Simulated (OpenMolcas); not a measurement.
# Pd²⁺ among point charges: CASSCF levels and susceptibility

How does a field of 6 point charges split the states of Pd²⁺, and what χT follows?

The numbers are computed with OpenMolcas 26.06 (state-averaged CASSCF, spin-orbit coupling by RASSI with atomic mean-field integrals), except any that are marked as measured or tabulated.

1 further run of the same task is left out (it didn't finish).

### Step 1. What is computed

- Species: Pd²⁺ (palladium, Z = 46, 44 electrons)
- Basis: ANO-RCC-VDZP [6s5p3d1f], 43 functions
- Scalar Hamiltonian: DKH2, point nucleus
- Inactive shells: 1s 2s 2p 3s 3p 3d 4s 4p
- Active space: 8 electrons in 5 orbitals (4d)
- Some configurations of this space: 4d8
- Orbitals: optimised for each spin and parity, averaged over all roots

The outer shells:

4d8
```
4d [↑↓][↑↓][↑↓][↑ ][↑ ]
```

The ion sits among 6 point charges of -1.7 e arranged as a trigonal prism (D3h), 2.14 Å from the ion, with a polar angle of 56.0° against the regular 49.1°. The active orbitals were held to one l.

Each step is its own input file, run in one work folder so that later steps find the files of earlier ones. Labels, J, g values, rates, χT and fits are worked out afterwards by a script from the matrices that RASSI stores.

### Step 2. GATEWAY and SEWARD: basis and integrals

Contents of a.inp:

```
&GATEWAY
Coord
1

Pd 0.0 0.0 0.0
Basis=ANO-RCC-VDZP
Group=NoSym
NoMove
AngMom=0.0 0.0 0.0
AMFI
XField
6 Angstrom 0
1.773597 0.000000 1.197478 -1.700000
-0.886799 1.535980 1.197478 -1.700000
-0.886799 -1.535980 1.197478 -1.700000
1.773597 0.000000 -1.197478 -1.700000
-0.886799 1.535980 -1.197478 -1.700000
-0.886799 -1.535980 -1.197478 -1.700000
&SEWARD
```

Run with:

```sh
$ OMP_NUM_THREADS=1 MOLCAS_MEM=1689 MOLCAS_PROJECT=a pymolcas a.inp > a.log
```

Log:

```text
Basis set label: PD.ANO-RCC...6S5P3D1F.

      Electronic valence basis set:
      ------------------
      Associated Effective Charge  46.000000 au
      Associated Actual Charge     46.000000 au
      Nuclear Model: Point charge

      Shell  nPrim  nBasis  Cartesian Spherical Contaminant
         s      21       6        X
         p      18       5        X
         d      13       3                 X
         f       6       1                 X
                  Relativistic Douglas-Kroll-Hess integrals:
                    - DKH order of Hamiltonian: 2
                    - DKH order of Properties : 0
                  Atomic mean-field integrals
```

### Step 3. CASSCF: triplets, 10 roots

Contents of a.inp:

```
&RASSCF
FileOrb=start.orb
Symmetry=1
Spin=3
nActEl=8 0 0
Inactive=18
Ras2=5
CIRoot=10 10 1
SDav=10
CIMx=300
Iter=120 100
PrWF=0.3
OrbListing=Nothing
MaxOrb=0
SupSym
1
15 10 11 12 13 14 19 20 21 22 23 32 33 34 35 36
>>> COPY $Project.JobIph JOB001
```

Run with:

```sh
$ OMP_NUM_THREADS=1 MOLCAS_MEM=1689 MOLCAS_PROJECT=a pymolcas a.inp > a.log
```

start.orb holds the contracted functions of the basis, ordered by shell, or the orbitals of the step before.

Log, shortened:

```text
[...]
      Number of active orbitals                  5
[...]
      Spin quantum number                      1.0
[...]
      Active orbitals                            5
[...]
      Number of CSFs                            10
      Number of root(s) required                10
[...]
      Convergence after  8 iterations
[...]
      Natural orbitals and occupation numbers for root  1
      sym 1:   2.000000   1.837225   1.162775   1.162775   1.837225
      Natural orbitals and occupation numbers for root  2
      sym 1:   1.500001   2.000000   1.500001   1.499999   1.499999
      Natural orbitals and occupation numbers for root  3
      sym 1:   1.499997   2.000000   1.500003   1.499997   1.500003
::    RASSCF root number  1 Total energy:  -5046.07398317
::    RASSCF root number  2 Total energy:  -5046.07120564
::    RASSCF root number  3 Total energy:  -5046.07120564
[...]
::    RASSCF root number  7 Total energy:  -5046.04959861
::    RASSCF root number  8 Total energy:  -5046.00462982
::    RASSCF root number  9 Total energy:  -5045.99645324
::    RASSCF root number 10 Total energy:  -5045.99645319
```

### Step 4. CASSCF: singlets, 15 roots

Contents of a.inp:

```
&RASSCF
FileOrb=start.orb
Symmetry=1
Spin=1
nActEl=8 0 0
Inactive=18
Ras2=5
CIRoot=15 15 1
SDav=15
CIMx=300
Iter=120 100
PrWF=0.3
OrbListing=Nothing
MaxOrb=0
SupSym
1
15 10 11 12 13 14 19 20 21 22 23 32 33 34 35 36
>>> COPY $Project.JobIph JOB002
```

Run with:

```sh
$ OMP_NUM_THREADS=1 MOLCAS_MEM=1689 MOLCAS_PROJECT=a pymolcas a.inp > a.log
```

Log, shortened:

```text
[...]
      Number of active orbitals                  5
[...]
      Spin quantum number                      0.0
[...]
      Active orbitals                            5
[...]
      Number of CSFs                            15
      Number of root(s) required                15
[...]
      Convergence after  7 iterations
[...]
      Natural orbitals and occupation numbers for root  1
      sym 1:   1.531655   2.000000   1.468345   1.531655   1.468345
      Natural orbitals and occupation numbers for root  2
      sym 1:   1.531656   2.000000   1.531656   1.468344   1.468344
      Natural orbitals and occupation numbers for root  3
      sym 1:   1.777640   1.777640   1.222360   1.222360   2.000000
::    RASSCF root number  1 Total energy:  -5046.01440608
::    RASSCF root number  2 Total energy:  -5046.01440607
::    RASSCF root number  3 Total energy:  -5046.01057017
[...]
::    RASSCF root number 12 Total energy:  -5045.97187216
::    RASSCF root number 13 Total energy:  -5045.97187211
::    RASSCF root number 14 Total energy:  -5045.96574538
::    RASSCF root number 15 Total energy:  -5045.85125749
```

### Step 5. State interaction with spin-orbit coupling

Contents of a.inp:

```
&RASSI
NrOfJobIphs=2 10 15
1 2 3 4 5 6 7 8 9 10
1 2 3 4 5 6 7 8 9 10 11 12 13 14 15
IphNames
JOB001
JOB002
EJob
SpinOrbit
DIPRint=1.0
SOCoupling=1000.0
Subsets=2
Property=9
'ANGMOM' 1 'ANGMOM' 2 'ANGMOM' 3 'MLTPL  1' 1 'MLTPL  1' 2 'MLTPL  1' 3
'AMFI' 1 'AMFI' 2 'AMFI' 3
SOProperty=3
'ANGMOM' 1 'ANGMOM' 2 'ANGMOM' 3
```

Log, shortened:

```text
SPIN-FREE ENERGIES:
  (Shifted by EMIN (a.u.) =      -5046.0739831651)
 SF State       Relative EMIN(au)   Rel lowest level(eV)    D:o, cm**(-1)      L_eff
     1             0.0000000000        0.0000000000              0.0000         3.0
     2             0.0027775269        0.0755803583            609.5967         3.0
     3             0.0027775269        0.0755803583            609.5967         3.0
     4             0.0086437942        0.2352096238           1897.0936         3.0
     5             0.0086438040        0.2352098885           1897.0957         3.0
     6             0.0243845395        0.6635371225           5351.7878         3.0
     7             0.0243845513        0.6635374425           5351.7904         3.0
    11             0.0595770877        1.6211751442          13075.6594         2.0
    12             0.0595770971        1.6211754014          13075.6614         2.0
    13             0.0634129918        1.7255554116          13917.5430         2.3
[...]
Eigenvalues of complex Hamiltonian:
   -----------------------------------
  (Shifted by EMIN (a.u.) =      -5046.0739831651)
 SO State       Relative EMIN(au)   Rel lowest level(eV)    D:o, cm**(-1)     J-value
     1            -0.0086581812        0.0000000000              0.0000         1.6
     2            -0.0086581812        0.0000000000              0.0000         1.6
     3            -0.0083238180        0.0090984873             73.3842         3.9
     4            -0.0064003527        0.0614386445            495.5361         3.8
     5            -0.0064003472        0.0614387939            495.5373         3.8
     6             0.0001469470        0.2395997439           1932.5023         2.3
     7             0.0001469470        0.2395997439           1932.5023         2.3
     8             0.0012400147        0.2693436320           2172.4029         3.4
     9             0.0012400202        0.2693437825           2172.4041         3.4
    10             0.0108549105        0.5309782759           4282.6286         2.7
    11             0.0108549136        0.5309783589           4282.6293         2.7
[...]
```

Time for these steps: 5.2 s (1 thread, shared host).

Spin-free states, with their symmetry labels:

```csv
state,degeneracy,E (cm-1),free-ion L (%)
3A2,1,0,F (100)
triplet,2,610,F (100)
3E,2,1897,F (99)
3E,2,5352,F (100)
1E,2,13076,D (98)
1E,2,13918,D (87)
1A1,1,14265,D (88)
3A2,1,15221,P (100)
3E,2,17016,P (99)
singlet,2,19272,G (100)
1E,2,20099,G (100)
1E,2,21646,G (87)
1E,2,22411,G (98)
1A1,1,23755,G (87)
1A1,1,48883,S (99)
```

With spin-orbit coupling:

```tsv
E (cm-1)	Degeneracy	Label	2S+1	g
0.0	2	E	3	0.00 0.00 9.99
73.4	1	A1	3	
495.5	2	E	3	0.00 0.00 3.30
1933	2		3	0.00 0.00 6.26
2172	2	E	3	0.00 0.00 5.51
4283	2	E	3	0.00 0.00 2.53
4300	2	E	3	0.00 0.00 2.51
4581	1	A2	3	
5829	1	A1	3	
6106	2		3	0.00 0.00 7.73
7984	2	E	3	0.00 0.00 4.05
8626	2	E	3	0.00 0.00 0.34
14378	1	A1	3	
14490	2	E	1	0.00 0.00 2.38
14875	2	E	1	0.00 0.00 4.57
18101	2	E	3	0.00 0.00 3.42
18542	1	A1	3	
19415	2	E	3	0.00 0.00 2.03
19489	2	E	3	0.00 0.00 5.32
19716	1	A2	3	
19961	1	A1	3	
21312	2		1	0.00 0.00 6.01
22116	2	E	1	0.00 0.00 8.01
23830	2	E	1	0.00 0.00 4.04
```

Labels of spin-orbit levels are those of the rotation subgroup (D3 for D3h). Principal g values are given for doublets only; a zero marks a field direction without first-order Zeeman splitting.

Powder χT (cm³ K/mol): 3.12 at 2 K, 3.13 at 5 K, 3.13 at 10 K, 3.13 at 20 K, 3.01 at 50 K, 2.89 at 100 K, 2.91 at 150 K, 2.97 at 200 K, 3.03 at 250 K, 3.09 at 300 K.

Orbitals of the lowest block (energies include the constant potential of the surroundings):

```csv
shell,space,energy (hartree),mean occupation,⟨r²⟩ (bohr²)
1s,inactive,-897.4472,2.000,0.00133
2s,inactive,-132.7713,2.000,0.0224
2p,inactive,-118.7044,6.000,0.0177
3s,inactive,-23.9742,2.000,0.163
3p,inactive,-19.2173,6.000,0.165
3d,inactive,-11.6419,10.000,0.152
4s,inactive,-2.2939,2.000,1.03
4p,inactive,-0.8380,6.000,1.24
4d,RAS2,,8.000,2.36
```

### Step 6. Summary of results

```
                                            quantity                            value
                                              method                           CASSCF
                              spin-free ground state  3A2, 1-fold in its orbital part
first state of the same spin within the active space              triplet at 610 cm⁻¹
                                        lowest level   2-fold E, g = 0.00, 0.00, 9.99
                                          next level                        73.4 cm⁻¹
                                         χT at 300 K                   3.09 cm³ K/mol
                           effective moment at 300 K                          4.97 μB
```

**Reading.** The spin-free ground state (3A2) comes to 100 % from free-ion F terms and keeps the highest spin of the shell. χT at 300 K is 3.09, against 1.00 cm³ K/mol for the spin alone, so orbital moment adds to it. The field of point charges can differ much from that of real complexes. Point charges carry no covalency, so the field is a model and not that of real ligands.

Run time: the OpenMolcas run behind this took 5.2 s of wall time on one thread (processor not recorded).
